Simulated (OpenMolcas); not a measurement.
# Er²⁺ among point charges: CASSCF levels and susceptibility

Aim: the splitting of the states of Er²⁺ in the field of 4 point charges, its lowest levels with spin-orbit coupling and its magnetic susceptibility.

The numbers are computed with OpenMolcas 26.06 (state-averaged CASSCF, spin-orbit coupling by RASSI with atomic mean-field integrals), except any that are marked as measured or tabulated.

### 1 Starting point

* Species: Er²⁺ (erbium, Z = 68, 66 electrons)
* Basis: ANO-RCC-VDZP [7s6p4d2f1g], 68 functions
* Scalar Hamiltonian: DKH2, point nucleus
* Inactive shells: 1s 2s 2p 3s 3p 3d 4s 4p 4d 5s 5p
* Active space: 12 electrons in 7 orbitals (4f)
* Some configurations of this space: 4f¹²
* Orbitals: optimised for the highest spin of each parity, averaged over all roots

Outer shells as boxes (Hund's rule):

4f12
```
4f [↑↓][↑↓][↑↓][↑↓][↑↓][↑ ][↑ ]
```

The ion sits among 4 point charges of -2 e arranged as a tetrahedron (Td), 2.3 Å from the ion.

The work runs as a chain of OpenMolcas steps in one folder; each step below is one input file. Labels, J, g values, rates, χT and fits are worked out afterwards by a script from the matrices that RASSI stores.

### 2 GATEWAY and SEWARD: basis and integrals

Contents of a.inp:

```
&GATEWAY
Coord
1

Er 0.0 0.0 0.0
Basis=ANO-RCC-VDZP
Group=NoSym
NoMove
AngMom=0.0 0.0 0.0
AMFI
XField
4 Angstrom 0
1.327906 1.327906 1.327906 -2.000000
1.327906 -1.327906 -1.327906 -2.000000
-1.327906 1.327906 -1.327906 -2.000000
-1.327906 -1.327906 1.327906 -2.000000
&SEWARD
```

Command:

```
OMP_NUM_THREADS=1 MOLCAS_MEM=2252 MOLCAS_PROJECT=a pymolcas a.inp > a.log
```

The program printed:

```text
Basis set label: ER.ANO-RCC...7S6P4D2F1G.

      Electronic valence basis set:
      ------------------
      Associated Effective Charge  68.000000 au
      Associated Actual Charge     68.000000 au
      Nuclear Model: Point charge

      Shell  nPrim  nBasis  Cartesian Spherical Contaminant
         s      25       7        X
         p      22       6        X
         d      15       4                 X
         f      11       2                 X
         g       4       1                 X
                  Relativistic Douglas-Kroll-Hess integrals:
                    - DKH order of Hamiltonian: 2
                    - DKH order of Properties : 0
                  Atomic mean-field integrals
```

### 3 CASSCF: triplets, 21 roots

Contents of a.inp:

```
&RASSCF
FileOrb=start.orb
Symmetry=1
Spin=3
nActEl=12 0 0
Inactive=27
Ras2=7
CIRoot=21 21 1
SDav=21
CIMx=300
Iter=120 100
PrWF=0.3
OrbListing=Nothing
MaxOrb=0
>>> COPY $Project.JobIph JOB001
```

Command:

```
OMP_NUM_THREADS=1 MOLCAS_MEM=2252 MOLCAS_PROJECT=a pymolcas a.inp > a.log
```

start.orb holds the contracted functions of the basis, ordered by shell, or the orbitals of the step before.

The program printed:

```text
Wave function specifications:
      -----------------------------

      Number of closed shell electrons          54
      Number of electrons in active shells      12
      Max number of holes in RAS1 space          0
      Max nr of electrons in RAS3 space          0
      Number of inactive orbitals               27
      Number of active orbitals                  7
      Number of secondary orbitals              34
      Spin quantum number                      1.0
      State symmetry                             1
Orbital specifications:
      -----------------------

      Symmetry species                           1
                                                 a
      Frozen orbitals                            0
      Inactive orbitals                         27
      Active orbitals                            7
      RAS1 orbitals                              0
      RAS2 orbitals                              7
      RAS3 orbitals                              0
      Secondary orbitals                        34
      Deleted orbitals                           0
      Number of basis functions                 68
      Number of CSFs                            21
      Number of root(s) required                21
      Iter CI   SX   CI       RASSCF       Energy    max ROT     max BLB   max BLB  Level Ln srch  Step   QN
          iter iter root      energy       change     param      element    value   shift minimum  type update
 Nr of preliminary CI iterations:   1
      Total energies have been shifted. Add               -13000.00 au
        1   1   11    0   -77.26195935    0.00E+00  -2.65E-02   31  56 1 -1.26E-01*  0.30   0.00    SX    NO
        2   1   10    0   -77.26718090   -5.22E-03* -2.59E-02   29  54 1  1.45E-01*  0.11   0.00    SX    NO
        3   1   10    0   -77.26029289    6.89E-03* -3.12E-02   31  56 1 -1.80E-01*  0.35   0.00    SX    NO
        4   1   10    0   -77.25261572    7.68E-03*  3.82E-02   33  58 1  2.13E-01*  0.06   0.00    SX    NO
        5   1   10    0   -77.23197259    2.06E-02*  2.64E-02   31  56 1 -2.66E-01*  0.41   0.44    SX   YES
        6   1   10    0   -77.28255340   -5.06E-02*  5.49E-03   33  58 1  6.30E-02*  0.16   0.81    QN   YES
        7   1    9    0   -77.28552370   -2.97E-03*  5.52E-03   29  54 1 -6.20E-03*  0.21   0.93    QN   YES
        8   1    9    0   -77.28563801   -1.14E-04*  5.01E-03   29  35 1  2.97E-03*  0.21   1.92    LS   YES
        9   1    9    0   -77.28567250   -3.45E-05*  3.36E-03   33  58 1  4.50E-03*  0.20   1.01    QN   YES
       10   1    8    0   -77.28570704   -3.45E-05*  2.50E-03   33  58 1  1.83E-03*  0.21   1.75    LS   YES
       11   1    8    0   -77.28571473   -7.69E-06*  4.10E-04   21  50 1  3.68E-04*  0.21   1.01    QN   YES
       12   1    7    0   -77.28571569   -9.63E-07*  3.78E-04   29  35 1 -2.21E-04*  0.21   1.92    LS   YES
       13   1    8    0   -77.28571598   -2.89E-07* -1.71E-04   22  51 1 -2.31E-04*  0.21   1.00    QN   YES
       14   1    7    0   -77.28571615   -1.72E-07* -1.30E-04   29  54 1  9.03E-05   0.21   1.76    LS   YES
       15   1    7    0   -77.28571619   -3.99E-08*  8.49E-05   29  54 1  7.69E-05   0.21   1.00    QN   YES
       16   1    7    0   -77.28571621   -1.60E-08* -5.01E-05   22  51 1  2.21E-05   0.21   1.59    QN   YES
       17   1    6    0   -77.28571621   -3.59E-09   4.91E-06   29  54 1 -5.84E-06   0.21   1.08    QN   YES
      Convergence after 17 iterations
       18   1    6    0   -77.28571621   -2.09E-10   4.91E-06   29  54 1 -2.63E-06   0.21   1.08    QN   YES
      Natural orbitals and occupation numbers for root  1
      sym 1:   2.000000   1.983463   1.983463   1.600978   1.600978   1.415559   1.415559
      Natural orbitals and occupation numbers for root  2
      sym 1:   1.983751   1.600064   1.416186   1.983751   2.000000   1.416186   1.600064
      Natural orbitals and occupation numbers for root  3
      sym 1:   1.940654   1.697089   1.362257   2.000000   1.940654   1.362257   1.697089
::    RASSCF root number  1 Total energy: -13077.31994051
::    RASSCF root number  2 Total energy: -13077.31994051
::    RASSCF root number  3 Total energy: -13077.31994051
::    RASSCF root number  4 Total energy: -13077.31920179
::    RASSCF root number  5 Total energy: -13077.31920179
::    RASSCF root number  6 Total energy: -13077.31920179
::    RASSCF root number  7 Total energy: -13077.31911022
::    RASSCF root number  8 Total energy: -13077.31911022
::    RASSCF root number  9 Total energy: -13077.31889721
::    RASSCF root number 10 Total energy: -13077.31889721
::    RASSCF root number 11 Total energy: -13077.31889721
::    RASSCF root number 12 Total energy: -13077.28591058
::    RASSCF root number 13 Total energy: -13077.28591058
::    RASSCF root number 14 Total energy: -13077.28591058
::    RASSCF root number 15 Total energy: -13077.28557791
::    RASSCF root number 16 Total energy: -13077.28557791
::    RASSCF root number 17 Total energy: -13077.28557791
::    RASSCF root number 18 Total energy: -13077.28549373
::    RASSCF root number 19 Total energy: -13077.16258077
::    RASSCF root number 20 Total energy: -13077.16258077
::    RASSCF root number 21 Total energy: -13077.16258077
```

### 4 Reference wave functions, singlets, 28 roots

Contents of a.inp:

```
&RASSCF
FileOrb=start.orb
Symmetry=1
Spin=1
nActEl=12 0 0
Inactive=27
Ras2=7
CIRoot=28 28 1
SDav=28
CIMx=300
Iter=120 100
PrWF=0.3
OrbListing=Nothing
MaxOrb=0
CIOnly
>>> COPY $Project.JobIph JOB002
```

Command:

```
OMP_NUM_THREADS=1 MOLCAS_MEM=2252 MOLCAS_PROJECT=a pymolcas a.inp > a.log
```

The program printed:

```text
Wave function specifications:
      -----------------------------

      Number of closed shell electrons          54
      Number of electrons in active shells      12
      Max number of holes in RAS1 space          0
      Max nr of electrons in RAS3 space          0
      Number of inactive orbitals               27
      Number of active orbitals                  7
      Number of secondary orbitals              34
      Spin quantum number                      0.0
      State symmetry                             1
Orbital specifications:
      -----------------------

      Symmetry species                           1
                                                 a
      Frozen orbitals                            0
      Inactive orbitals                         27
      Active orbitals                            7
      RAS1 orbitals                              0
      RAS2 orbitals                              7
      RAS3 orbitals                              0
      Secondary orbitals                        34
      Deleted orbitals                           0
      Number of basis functions                 68
      Number of CSFs                            28
      Number of root(s) required                28
      Iter CI   SX   CI       RASSCF       Energy    max ROT     max BLB   max BLB  Level Ln srch  Step   QN
          iter iter root      energy       change     param      element    value   shift minimum  type update
 Nr of preliminary CI iterations:   1
        1   1    0    0-13077.20700667    0.00E+00   0.00E+00   28  53 1 -7.53E-03*  0.00   0.00    SX    NO
      Natural orbitals and occupation numbers for root  1
      sym 1:   2.000000   1.959325   1.851209   1.901980   0.977908   1.492351   1.817227
      Natural orbitals and occupation numbers for root  2
      sym 1:   1.905216   2.000000   1.030261   1.884771   1.966316   1.387565   1.825871
      Natural orbitals and occupation numbers for root  3
      sym 1:   1.988040   2.000000   1.251818   1.251818   1.760142   1.760141   1.988040
::    RASSCF root number  1 Total energy: -13077.28166666
::    RASSCF root number  2 Total energy: -13077.28166666
::    RASSCF root number  3 Total energy: -13077.28166066
::    RASSCF root number  4 Total energy: -13077.28166066
::    RASSCF root number  5 Total energy: -13077.28166066
::    RASSCF root number  6 Total energy: -13077.28163119
::    RASSCF root number  7 Total energy: -13077.28047618
::    RASSCF root number  8 Total energy: -13077.28047618
::    RASSCF root number  9 Total energy: -13077.28047618
::    RASSCF root number 10 Total energy: -13077.20150340
::    RASSCF root number 11 Total energy: -13077.20150340
::    RASSCF root number 12 Total energy: -13077.20150340
::    RASSCF root number 13 Total energy: -13077.20063942
::    RASSCF root number 14 Total energy: -13077.20063942
::    RASSCF root number 15 Total energy: -13077.17667741
::    RASSCF root number 16 Total energy: -13077.17653350
::    RASSCF root number 17 Total energy: -13077.17653350
::    RASSCF root number 18 Total energy: -13077.17653350
::    RASSCF root number 19 Total energy: -13077.17633887
::    RASSCF root number 20 Total energy: -13077.17633887
::    RASSCF root number 21 Total energy: -13077.17633887
::    RASSCF root number 22 Total energy: -13077.17568410
::    RASSCF root number 23 Total energy: -13077.17546295
::    RASSCF root number 24 Total energy: -13077.17546295
::    RASSCF root number 25 Total energy: -13077.17546295
::    RASSCF root number 26 Total energy: -13077.17539164
::    RASSCF root number 27 Total energy: -13077.17539164
::    RASSCF root number 28 Total energy: -13076.97087203
```

CIOnly: the orbitals of an earlier block are kept, and only the CI is solved.

[end of part 1 of 2]

Time and hardware: the OpenMolcas run behind this took 18 s of wall time on one thread of Arm Neoverse N1. The host was shared with other jobs, which can slow a run.
